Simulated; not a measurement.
# Excited configurations of Te

Aim: excitation energies and quantum defects of the outer electron of Te, by total-energy differences.

Program: a radial shooting solver on a logarithmic mesh, Libxc functionals. Level of theory: scalar-relativistic Kohn-Sham, r2SCAN, spin-polarised, spherical densities, finite nucleus; open shells are filled with parallel spins first. These are calculated values, not measurements, unless marked.

3 further runs of the same task are left out: 3 that didn't finish.

**1. The atom as given**

* element: tellurium (Z = 52)
* charge: 0
* electrons: 52
* configuration: [Kr] 4d10 5s2 5p4
* nuclear rms radius: 4.7423 fm

Outer shells as boxes (Hund's rule):

Te
```
[Kr] core
4d [↑↓][↑↓][↑↓][↑↓][↑↓]
5s [↑↓]
5p [↑↓][↑ ][↑ ]
```

**2. Ground configuration: [Kr] 4d10 5s2 5p4**

The run's settings:

```text
Z 52
configuration [Kr] 4d10 5s2 5p4
relativity scalar-relativistic
functional r2scan,r2scan
spin polarised
nucleus finite rms 4.7423 fm
c 137.035999084
```

Command:

```bash
$ python run_ks.py task.json out
```

The same process makes all the runs of this session.

**3. The ion: [Kr] 4d10 5s2 5p3**

Settings, as their differences from step 2:

```diff
@@ -1,3 +1,3 @@
 Z 52
-configuration [Kr] 4d10 5s2 5p4
+configuration [Kr] 4d10 5s2 5p3
 relativity scalar-relativistic
```

**4. Outer electron in 5d: [Kr] 4d10 5s2 5p3 5d1**

Settings, as their differences from step 3:

```diff
@@ -1,3 +1,3 @@
 Z 52
-configuration [Kr] 4d10 5s2 5p3
+configuration [Kr] 4d10 5s2 5p3 5d1
 relativity scalar-relativistic
```

**5. Outer electron in 6s: [Kr] 4d10 5s2 5p3 6s1**

The run's settings:

```text
Z 52
configuration [Kr] 4d10 5s2 5p3 6s1
relativity scalar-relativistic
functional r2scan,r2scan
spin polarised
nucleus finite rms 4.7423 fm
c 137.035999084
```

**6. Outer electron in 6p: [Kr] 4d10 5s2 5p3 6p1**

The run's settings:

```text
Z 52
configuration [Kr] 4d10 5s2 5p3 6p1
relativity scalar-relativistic
functional r2scan,r2scan
spin polarised
nucleus finite rms 4.7423 fm
c 137.035999084
```

**7. Outer electron in 6f: [Kr] 4d10 5s2 5p3 6f1**

The run's settings:

```text
Z 52
configuration [Kr] 4d10 5s2 5p3 6f1
relativity scalar-relativistic
functional r2scan,r2scan
spin polarised
nucleus finite rms 4.7423 fm
c 137.035999084
```

**8. Outer electron in 7s: [Kr] 4d10 5s2 5p3 7s1**

The run's settings:

```text
Z 52
configuration [Kr] 4d10 5s2 5p3 7s1
relativity scalar-relativistic
functional r2scan,r2scan
spin polarised
nucleus finite rms 4.7423 fm
c 137.035999084
```

**9. Outer electron in 7p: [Kr] 4d10 5s2 5p3 7p1**

The run's settings:

```text
Z 52
configuration [Kr] 4d10 5s2 5p3 7p1
relativity scalar-relativistic
functional r2scan,r2scan
spin polarised
nucleus finite rms 4.7423 fm
c 137.035999084
```

**10. Outer electron in 7d: [Kr] 4d10 5s2 5p3 7d1**

The run's settings:

```text
Z 52
configuration [Kr] 4d10 5s2 5p3 7d1
relativity scalar-relativistic
functional r2scan,r2scan
spin polarised
nucleus finite rms 4.7423 fm
c 137.035999084
```

**11. Outer electron in 7f: [Kr] 4d10 5s2 5p3 7f1**

The run's settings:

```text
Z 52
configuration [Kr] 4d10 5s2 5p3 7f1
relativity scalar-relativistic
functional r2scan,r2scan
spin polarised
nucleus finite rms 4.7423 fm
c 137.035999084
```

**Question.** What will these runs give? Wanted: for each run, outer orbital; excitation; binding; n*; quantum defect; <r>.

The runs gave:

```tsv
outer orbital	excitation (eV)	binding (eV)	n*	quantum defect	<r> (bohr)
5d	6.403	1.999	2.609	2.391	7.135
6s	5.008	3.394	2.002	3.998	6.307
6p	6.158	2.244	2.462	3.538	8.600
7s	6.845	1.557	2.956	4.044	13.57
7p	7.220	1.182	3.393	3.607	17.39
7d	7.651	0.752	4.254	2.746	26.30
7f	8.080	0.323	6.495	0.505	64.36
```

**Reading.** Binding is E(ion) − E, and n* = 1/√(2·binding) in atomic units. The Δ-SCF energy to the ion that was run is 8.402 eV (NIST's first ionisation energy, to the ion's ground state: 9.010 eV, measured). Mean quantum defects: d 2.57, s 4.02, p 3.57, f 0.51. They fall with l, since high-l orbitals stay out of the core. Self-interaction in the functional shifts them, so they are the method's values and not measured ones. Open shells are spherical and high-spin; term and fine-structure splittings are not resolved. Spin-orbit splitting is averaged out at the scalar-relativistic level.

**Sources of the measured values.**

From NIST: ionisation energy of Te 9.00981 eV.

Timing: 10 timed runs behind this (1 unconverged or failed) lasted 0.26 to 3 s of wall time each (median 0.37 s), on one thread of Arm Neoverse N1. The hosts were shared, so the times are rough.
